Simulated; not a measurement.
# LiTbH4: a trial structure relaxed, part 2 of 2

Where does this trial cell of LiTbH4 go when cell and atoms are let free?

DFT PBE, scalar-relativistic, plane waves, PAW; 4f electrons in the core of a trivalent norm-conserving potential.

## (4) Relaxation on the finer mesh

The end of the coarse run is made exact in the group found at a tolerance of 0.06 Å and reduced to its primitive cell.

The input, input.yaml:

```yaml
crystal:
  lattice:
    - [0.0, 2.9699230886, 2.9699230886]
    - [2.9699230886, 0.0, 2.9699230886]
    - [2.9699230886, 2.9699230886, 0.0]
  atoms:
    - { symbol: Li, position: [0.25, 0.25, 0.25] }
    - { symbol: Tb, position: [0.0, 0.0, 0.0] }
    - { symbol: H, position: [0.6265331293, 0.6265331293, 0.1204006122] }
    - { symbol: H, position: [0.6265331293, 0.1204006122, 0.6265331293] }
    - { symbol: H, position: [0.1204006122, 0.6265331293, 0.6265331293] }
    - { symbol: H, position: [0.6265331293, 0.6265331293, 0.6265331293] }
basis:
  ecutwfc: 690
kpoints:
  mp_grid: { grid: [8, 8, 8] }
hamiltonian:
  xc: pbe
  pseudopotentials:
    kind: paw
    paw: { Tb: "pseudopotentials/pbe/nc/lanthanide_3plus/Tb.nc.paw" }
scf:
  occupations: { method: gaussian, width: 0.02 }
output:
  forces: true
  stress: true
  eigenvalues: true
  write_density: true
  write_potential: true
  elf: true
  volumetric_format: npy
relax:
  adjacent_minimum: "off"
  f_tol: 0.01
  max_steps: 80
  cell: { stress_tol: 0.05 }
```

Run with:

```console
dft run input.yaml --threads 1 --pin off --max-ram 2560MiB --backend cpu --events-out ev --progress --plain --runs-dir out
```

The log of the run:

```text
Warning: RAYON_NUM_THREADS=1 ignored (pool sized by the plan → 1); use --threads N
Tb: read from a norm-conserving record beside PAW files; such a site has no one-centre terms, and under a hybrid no exact exchange with its core (scaled_semilocal), whatever hamiltonian.pseudopotentials.frozen_core_exchange says
Engine: dft, aarch64-unknown-linux-gnu
Pseudopotentials: kind: paw
Pseudopotential: Li, paw, valence charge 3, recommended cutoff 420 eV (normal), Li.paw
Pseudopotential: Tb, nc, valence charge 11, recommended cutoff 680.284656 eV (normal), <dir>
Pseudopotential: H, paw, valence charge 1, recommended cutoff 420 eV (normal), H.paw
Functional definition: PBE
  parameter kappa = 0.804
  parameter beta = 0.06672455060314922
  exchange = pbe_x(kappa = kappa, mu = beta*pi^2/3)
  correlation = pbe_c(beta = beta)
Crystal: 6 atoms, lattice volume = 52.392 Å³
Basis set: ecut = 690 eV, 2109 PW (Γ), exchange–correlation on 72×72×72 points (8 copies of the dense FFT grid, shifted against one another)
Bands: 15, of which v1, the nominal top of the filled ones, is band 9 counted from 1 (8 counted from 0)
Symmetry: 24 space group operations
Space group: F-43m (ITA 216), of the structure as read, at distance tolerance 3.7e-5 Å
k-points: 29 of 512 (time reversal used)
Non-local potential: Li, projectors of the file, l = 0: 3, l = 1: 2, l = 2: 1
Non-local potential: Tb, projectors of the file, l = 0: 2, l = 1: 2, l = 2: 2, l = 3: 1
Non-local potential: H, projectors of the file, l = 0: 2, l = 1: 1
PAW form: soft (Blöchl's): semilocal exchange-correlation on the pseudo side does not see the compensation charge
PAW one-centre angular grid: Li, 110 points (default); XC on 64 Gauss nodes
PAW one-centre angular grid: H, 110 points (default); XC on 64 Gauss nodes
Initial density: superposition of atomic densities (chi_scale 0.1, normalization cell, long waves kept (reshape's long-wave potential 0.02 eV rms))
Initial wavefunctions: pseudopotential atomic-orbital guess
Functional: x = pbe(κ = 0.804, μ = 0.2195149727645171), c = pbe(β = 0.06672455060314922)
SCF iter   1: F=—  HF=-1427.734977 eV  |F-HF|=—  |Δ(HF+E_count)|=         —  Δρ=5.56e-2  dr2=2.24e0  ethr=3.10e-3  ⟨swp⟩=6.2  Hψ=2485  notcnv=0
preconditioner: auto → none  [insulator: Δε(μ)=1.429 eV  Ē_g=7.749 eV  σ=0.020 eV  W_gap=1.00  n_scr=14 (ndim 8)  ℏωp=14.5 eV  f_vac=0.000  D(μ)=0.00/eV (n_scr^D=0)  ε∞_Penn≈4.5]
SCF iter   2: F=—  HF=-1427.072435 eV  |F-HF|=—  |Δ(HF+E_count)|=   6.63e-1  Δρ=1.01e-2  dr2=6.77e-2  ethr=3.10e-3  ⟨swp⟩=3.6  Hψ=1127  notcnv=0  defer=41
SCF iter   3: F=—  HF=-1427.054128 eV  |F-HF|=—  |Δ(HF+E_count)|=   1.83e-2  Δρ=5.08e-3  dr2=8.63e-3  ethr=3.76e-4  ⟨swp⟩=2.6  Hψ=690  notcnv=0  defer=41
SCF iter   4: F=—  HF=-1427.055751 eV  |F-HF|=—  |Δ(HF+E_count)|=   1.62e-3  Δρ=6.58e-4  dr2=2.76e-4  ethr=4.80e-5  ⟨swp⟩=2.1  Hψ=642  notcnv=0  defer=41
SCF iter   5: F=—  HF=-1427.055730 eV  |F-HF|=—  |Δ(HF+E_count)|=   2.08e-5  Δρ=6.45e-5  dr2=1.95e-6  ethr=1.53e-6  ⟨swp⟩=2.4  Hψ=533  notcnv=0  defer=41
SCF iter   6: F=—  HF=-1427.055731 eV  |F-HF|=—  |Δ(HF+E_count)|=   1.31e-6  Δρ=1.62e-5  dr2=5.58e-8  ethr=5.56e-10  ⟨swp⟩=16.7  Hψ=3622  notcnv=0
SCF iter   7: F=-1427.055731 eV  HF=-1427.055731 eV  |F-HF|=2.14e-9  |Δ(HF+E_count)|=   2.47e-8  Δρ=2.79e-6  dr2=4.70e-9  ethr=3.10e-10  ⟨swp⟩=6.3  Hψ=2300  notcnv=0
SCF 1 converged in 7 iterations: F = -1427.055731 eV  dr2 = 4.70e-9
relax step   1: F+E_penalty+E_count = -1427.05573128 eV  Δ(F+E_penalty+E_count) = +0.000e0 eV  max|allowed force component| = 2.324e-3 eV/Å  Δτ_max = 0.0000 Å  P = +0.198 GPa  Ω = 52.392 Å³  (7 SCF iters, dr2 threshold 1.00e-7 eV, accepted)
Crystal: 6 atoms, lattice volume = 52.648 Å³
Initial density: handed on by an earlier stage of this run
Initial wavefunctions: those handed on with the density
iter 1 solved again at ethr=2.86e-7 eV; its pass at ethr=3.10e-3 eV (dr2=5.15e-5 eV) is discarded
SCF iter   1: F=—  HF=-1427.055798 eV  |F-HF|=—  |Δ(HF+E_count)|=         —  Δρ=3.06e-4  dr2=4.86e-5  ethr=2.86e-7  ⟨swp⟩=2.2  Hψ=2901  notcnv=0
preconditioner: auto → none  [insulator: Δε(μ)=0.642 eV  Ē_g=7.046 eV  σ=0.020 eV  W_gap=1.00  n_scr=14 (ndim 8)  ℏωp=14.5 eV  f_vac=0.000  D(μ)=0.00/eV (n_scr^D=0)  ε∞_Penn≈5.2]
SCF iter   2: F=—  HF=-1427.055787 eV  |F-HF|=—  |Δ(HF+E_count)|=   1.12e-5  Δρ=7.83e-5  dr2=3.10e-6  ethr=2.70e-7  ⟨swp⟩=2.1  Hψ=511  notcnv=0
SCF iter   3: F=—  HF=-1427.055786 eV  |F-HF|=—  |Δ(HF+E_count)|=   4.48e-7  Δρ=4.08e-5  dr2=5.12e-7  ethr=1.72e-8  ⟨swp⟩=2.4  Hψ=555  notcnv=0
SCF iter   4: F=-1427.055786 eV  HF=-1427.055786 eV  |F-HF|=5.05e-9  |Δ(HF+E_count)|=   1.31e-8  Δρ=6.88e-6  dr2=1.43e-8  ethr=5.44e-10  ⟨swp⟩=9.9  Hψ=2645  notcnv=0
SCF 2 converged in 4 iterations: F = -1427.055786 eV  dr2 = 1.43e-8
relax step   2: F+E_penalty+E_count = -1427.05578646 eV  Δ(F+E_penalty+E_count) = -5.518e-5 eV  max|allowed force component| = 1.840e-3 eV/Å  Δτ_max = 0.0017 Å  P = -0.114 GPa  Ω = 52.648 Å³  energy of the carried Pulay correction = -1.359e-5 eV  (4 SCF iters, dr2 threshold 9.80e-8 eV, accepted)
Crystal: 6 atoms, lattice volume = 52.554 Å³
iter 1 solved again at ethr=3.95e-8 eV; its pass at ethr=3.10e-3 eV (dr2=7.11e-6 eV) is discarded
SCF iter   1: F=—  HF=-1427.055831 eV  |F-HF|=—  |Δ(HF+E_count)|=         —  Δρ=1.10e-4  dr2=6.69e-6  ethr=3.95e-8  ⟨swp⟩=2.0  Hψ=2868  notcnv=0
preconditioner: auto → none  [insulator: Δε(μ)=0.644 eV  Ē_g=7.059 eV  σ=0.020 eV  W_gap=1.00  n_scr=14 (ndim 8)  ℏωp=14.5 eV  f_vac=0.000  D(μ)=0.00/eV (n_scr^D=0)  ε∞_Penn≈5.2]
SCF iter   2: F=—  HF=-1427.055830 eV  |F-HF|=—  |Δ(HF+E_count)|=   1.07e-6  Δρ=2.78e-5  dr2=4.01e-7  ethr=3.72e-8  ⟨swp⟩=2.1  Hψ=516  notcnv=0
SCF iter   3: F=—  HF=-1427.055830 eV  |F-HF|=—  |Δ(HF+E_count)|=   7.06e-8  Δρ=1.41e-5  dr2=5.97e-8  ethr=1.82e-10  ⟨swp⟩=10.1  Hψ=2556  notcnv=0
SCF iter   4: F=-1427.055830 eV  HF=-1427.055830 eV  |F-HF|=6.25e-10  |Δ(HF+E_count)|=   1.12e-9  Δρ=2.81e-6  dr2=2.44e-9  ethr=1.82e-10  ⟨swp⟩=8.3  Hψ=2174  notcnv=0
SCF 3 converged in 4 iterations: F = -1427.055830 eV  dr2 = 2.44e-9
relax step   3: F+E_penalty+E_count = -1427.05583007 eV  Δ(F+E_penalty+E_count) = -4.360e-5 eV  max|allowed force component| = 5.255e-5 eV/Å  Δτ_max = 0.0008 Å  P = -0.000 GPa  Ω = 52.554 Å³  energy of the carried Pulay correction = -8.614e-6 eV  (4 SCF iters, dr2 threshold 3.28e-8 eV, accepted)
Basis set: ecut = 690 eV, 2109 PW (Γ), exchange–correlation on 80×80×80 points (8 copies of the dense FFT grid, shifted against one another)
Initial wavefunctions: pseudopotential atomic-orbital guess (no wavefunctions were taken with the density)
iter 1 solved again at ethr=6.79e-8 eV; its pass at ethr=3.10e-3 eV (dr2=1.22e-5 eV) is discarded
SCF iter   1: F=—  HF=-1427.055836 eV  |F-HF|=—  |Δ(HF+E_count)|=         —  Δρ=2.26e-5  dr2=5.87e-9  ethr=6.79e-8  ⟨swp⟩=4.6  Hψ=4118  notcnv=0
preconditioner: auto → none  [insulator: Δε(μ)=0.643 eV  Ē_g=7.058 eV  σ=0.020 eV  W_gap=1.00  n_scr=14 (ndim 8)  ℏωp=14.5 eV  f_vac=0.000  D(μ)=0.00/eV (n_scr^D=0)  ε∞_Penn≈5.2]
SCF iter   2: F=—  HF=-1427.055838 eV  |F-HF|=—  |Δ(HF+E_count)|=   2.44e-6  Δρ=1.14e-5  dr2=1.71e-9  ethr=3.26e-11  ⟨swp⟩=2.9  Hψ=793  notcnv=0
SCF iter   3: F=—  HF=-1427.055839 eV  |F-HF|=—  |Δ(HF+E_count)|=   6.70e-7  Δρ=1.35e-6  dr2=6.57e-10  ethr=9.52e-12  ⟨swp⟩=3.0  Hψ=703  notcnv=0
SCF iter   4: F=-1427.055839 eV  HF=-1427.055839 eV  |F-HF|=1.82e-12  |Δ(HF+E_count)|=   5.59e-9  Δρ=1.44e-7  dr2=5.49e-12  ethr=1.00e-12  ⟨swp⟩=5.8  Hψ=2341  notcnv=0
SCF 4 converged in 4 iterations: F = -1427.055839 eV  dr2 = 5.49e-12
relax step   4: F+E_penalty+E_count = -1427.05583896 eV  Δ(F+E_penalty+E_count) = -8.888e-6 eV  max|allowed force component| = 5.788e-5 eV/Å  Δτ_max = 0.0000 Å  P = +0.000 GPa  Ω = 52.554 Å³  stress off target by 4.81e-4 GPa  SCF on the basis re-selected at this cell (its energy is not comparable with the rows above)  (4 SCF iters)
basis re-selected at this cell: Δ(F+E_penalty+E_count) = -8.888e-6 eV, ΔP = +0.000 GPa vs the last step (what re-selecting the basis moved, of the pressure what is left beyond the Pulay correction that the steps carried, after the strain that the cell walked since its last selection, with what the two solves' SCF thresholds leave and, on support functions, any second-order correction that the steps lacked; it is no measure of the basis error at this ecutwfc). The dense FFT grid was sized anew with the basis: this SCF ran on 40×40×40 points, the steps before it on 36×36×36, so part of this shift can come from that change (see relax.cell in the input reference). This SCF's stress stands 4.81e-4 GPa from its target on what of the cell is left free (relax.cell.stress_tol is 5.00e-2 GPa) and its largest allowed force component is 5.79e-5 eV/Å (relax.f_tol is 1.00e-2 eV/Å): within both
SCF converged after 4 iterations
Free energy (F): -1427.055839 eV
Harris-Foulkes:  -1427.055839 eV  (|F-HF|=1.82e-12)
Internal energy: -1427.055839 eV  (E = F + TS)
E sigma→0 (E₀):  -1427.055839 eV
Fermi energy:    7.040563 eV
--- Per-component energies (eV) ---
  E_band       = -215.520030
  E_kinetic    = 355.129885
  E_local      = -685.695909  (includes V_loc(G=0)·N_el)
  E_nonlocal   = 3.660352
  E_hartree    = 192.150983
  E_xc         = -340.196743
  E_vxc        = -258.073544  (∫ρ·V_xc dr)
  E_paw        = -22.793084  (= ΣΔE_a)
  E_vpaw       = -14.842714  (= ΣTr[D̂ρ^β])
  E_aug_tail   = -0.000028  (compensation charges beyond the density's cutoff)
  E_ewald      = -929.311294
  E_smearing   = -0.000000  (= −TS)
  E_closure    = -0.000000  (closes the sum)
  Σ components = -1427.055839   (vs F -1427.055839, Δ=0.00e0)
--- Forces (eV/Å), atoms counted from 1 ---
  atom   1  Li    -0.00000000    -0.00000000    -0.00000000
  atom   2  Tb     0.00000000     0.00000000     0.00000000
  atom   3  H     -0.00005788    -0.00005788     0.00005788
  atom   4  H     -0.00005788     0.00005788    -0.00005788
  atom   5  H      0.00005788    -0.00005788    -0.00005788
  atom   6  H      0.00005788     0.00005788     0.00005788
  max |Σ_I F_I| component: 5.00e-17 eV/Å
--- Stress (GPa, compression-positive) ---
        0.000481      -0.000000      -0.000000
       -0.000000       0.000481      -0.000000
       -0.000000       0.000000       0.000481
  P = ⅓ Tr σ = 0.0005 GPa (0.005 kbar)
--- Band table (eV; the first three rows and the last of 29) ---
  k-point 0: bands = ["-40.1811", "-38.4422", "-15.1555", "-15.1555", "-15.1555", "-0.8132", "6.1487", "6.1487", "6.1487", "9.6892", "9.6892", "9.8977", "9.8977", "9.8977", "13.6290"]
  k-point 1: bands = ["-40.1796", "-38.4431", "-15.1823", "-15.1593", "-15.1593", "-0.6040", "5.7666", "6.1600", "6.1600", "8.8254", "8.8254", "9.9834", "11.2274", "11.2274", "13.7873"]
  k-point 2: bands = ["-40.1759", "-38.4451", "-15.2461", "-15.1683", "-15.1683", "-0.0155", "4.8689", "6.0222", "6.0222", "8.7280", "8.7280", "10.1848", "12.6395", "12.6395", "13.3169"]
  k-point 28: bands = ["-40.1672", "-38.4500", "-15.2874", "-15.2513", "-15.2300", "2.2340", "2.6719", "5.0727", "6.4471", "8.7050", "10.0134", "10.9260", "10.9774", "13.1800", "13.9789"]
--- Relaxed structure (3 steps of the walk, 3 accepted, 1 SCFs on fresh bases) ---
  F+E_penalty+E_count = -1427.05583896 eV   max|allowed force component| = 5.788e-5 eV/Å   (the final SCF, on the basis selected at the relaxed cell)
  cell:  # Å, volume = 52.5543 Å³
    - [1.8470723619246513e-33, 2.9729853122608376, 2.9729853122608376]
    - [2.9729853122608376, 2.1400562538161475e-33, 2.9729853122608376]
    - [2.9729853122608376, 2.9729853122608376, 2.11457939365167e-33]
  atoms:
    - { symbol: Li, position: [0.24999999999999997, 0.24999999999999997, 0.24999999999999997] }
    - { symbol: Tb, position: [-2.1962516427730285e-17, -2.1992938151911385e-17, -2.1977727289820835e-17] }
    - { symbol: H, position: [0.6264418668498484, 0.6264418668498484, 0.12067439945045455] }
    - { symbol: H, position: [0.6264418668498484, 0.12067439945045455, 0.6264418668498484] }
    - { symbol: H, position: [0.12067439945045455, 0.6264418668498484, 0.6264418668498484] }
    - { symbol: H, position: [0.6264418668498484, 0.6264418668498484, 0.6264418668498484] }
```

Run time: 22 s. Hardware: 1 thread of Arm Neoverse V2, shared host; peak memory 0.36 GiB.

Step by step:

| step | E - E(step 1) (eV/cell) | largest force component (eV/Å) | pressure (GPa) | volume (Å³) |
| --- | --- | --- | --- | --- |
| 1 | 0.0000 | 0.0023 | 0.20 | 52.39 |
| 2 | -0.0001 | 0.0018 | -0.11 | 52.65 |
| 3 | -0.0001 | 0.0001 | 0.00 | 52.55 |
| 4 | -0.0001 | 0.0001 | 0.00 | 52.55 |

Step 1 is the start. Step 4 repeats the geometry before it on a plane-wave basis chosen anew for that cell, so its energy need not be comparable with the rows above.

Lengths and angles in the start's conventional setting:

|  | before | after | change |
| --- | --- | --- | --- |
| a (Å) | 5.940 | 5.946 | +0.1 % |
| b (Å) | 5.940 | 5.946 | +0.1 % |
| c (Å) | 5.940 | 5.946 | +0.1 % |
| volume (Å³/atom) | 8.73 | 8.76 | +0.3 % |
| shortest distance (Å) | 2.074 | 2.078 | +0.2 % |
| space group (0.01 Å) | F-43m | F-43m | same |

The run keeps the 24 symmetry operations of the start, so it could not have lowered the symmetry.

The maps below are laid out on this run's own conventional cell (a, b, c = 5.946, 5.946, 5.946 Å).

Density in a lattice plane of the grid's cell (edges 5.95 and 5.95 Å, at 0.126 of the third edge), which holds H.

Ten even steps from ' ' (0.08 e/Å³) to '@' (1.89 e/Å³):
```
##**--..                    ..::....      ..--**
----..                    ..==**==..        ..--
....                      ..==**==..          ..
                          ..::::....            
                                                
                                      ....::::..
                      ......          ..==**==..
                    ..------..        ..==**==..
                  ..--**##**--..      ....::..  
                  ::++%%@@%%++::                
    ..::....      ..--**##**--..                
  ..==**==..        ..------..                  
  ..==**==..          ......                    
  ..::::....                                    
                                                
              ....::::..                        
....          ..==**==..                      ..
----..        ..==**==..                    ..--
##**--..      ....::..                    ..--**
@@%%++::                                  ::++%%
```
Columns run along the first of these edges and rows up along the second, over one cell in 24 and 20 even steps from the bottom left corner. Atoms in the plane (fractional): H at (0.37, 0.13), H at (0.87, 0.63), H at (0.13, 0.37), H at (0.63, 0.87).

ELF in the same plane.

Ten even steps from ' ' (0.02) to '@' (1.00):
```
%%##**--..  ::------::..--**@@@@@@%%++....::++##
**++==..    ..........::**@@@@@@@@@@**::  ..--++
::....          ....::==##@@@@@@@@@@**::      ..
..                ..::--**%%@@@@@@##--..........
--::..              ..::--++**##++--::--++##**++
**==::..                ............--##@@@@@@%%
##==::....          ....::..      ::**@@@@@@@@@@
**::..........    ..==++**++--..  ::**@@@@@@@@@@
--..::------::  ..--**##%%##++::....++%%@@@@@@**
..::++####**--....==##%%%%%%##==....--**####++::
--**@@@@@@%%++....::++##%%##**--..  ::------::..
**@@@@@@@@@@**::  ..--++**++==..    ..........::
##@@@@@@@@@@**::      ..::....          ....::==
**%%@@@@@@##--............                ..::--
--++**##++--::--++##**++--::..              ..::
............--##@@@@@@%%**==::..                
::..      ::**@@@@@@@@@@##==::....          ....
**++--..  ::**@@@@@@@@@@**::..........    ..==++
%%##++::....++%%@@@@@@**--..::------::  ..--**##
%%%%##==....--**####++::..::++####**--....==##%%
```
Columns run along the first of these edges and rows up along the second, over one cell in 24 and 20 even steps from the bottom left corner. Atoms in the plane (fractional): H at (0.37, 0.13), H at (0.87, 0.63), H at (0.13, 0.37), H at (0.63, 0.87).

Both are smooth fields of the valence electrons: close to the nuclei they are not physical.

Outside the cores ELF peaks at 1.00 at H.

## (5) What came out

The summary covers parts 1 to 2. Changes of volume or cell count from the first structure of part 1.

```
                                                              quantity                                                                      value
                                symmetry at the end (tolerance 0.02 Å)                                                space group F-43m (No. 216)
                                                     conventional cell  a = 5.946 Å, b = 5.946 Å, c = 5.946 Å, α = 90.00°, β = 90.00°, γ = 90.00°
                                                                volume                                                               8.76 Å³/atom
energy over the elements (uncorrected; H, N, O, F and Cl as molecules)                                                              +0.26 eV/atom
                                                       gap on the mesh                                                                    0.64 eV
```

What this shows: The space group F-43m (No. 216) is kept, and the volume per atom shrinks by 15.1 % from the first guess. The formation energy is positive, so the separate elements lie lower. No finished test with a distortion of lower symmetry is shown, so the end may be a saddle point. These runs have no spin-orbit coupling; with Tb it would split and shift bands. The lanthanide's 4f electrons sit in the core of its potential, so it is trivalent by construction and shows no f bands or moments.
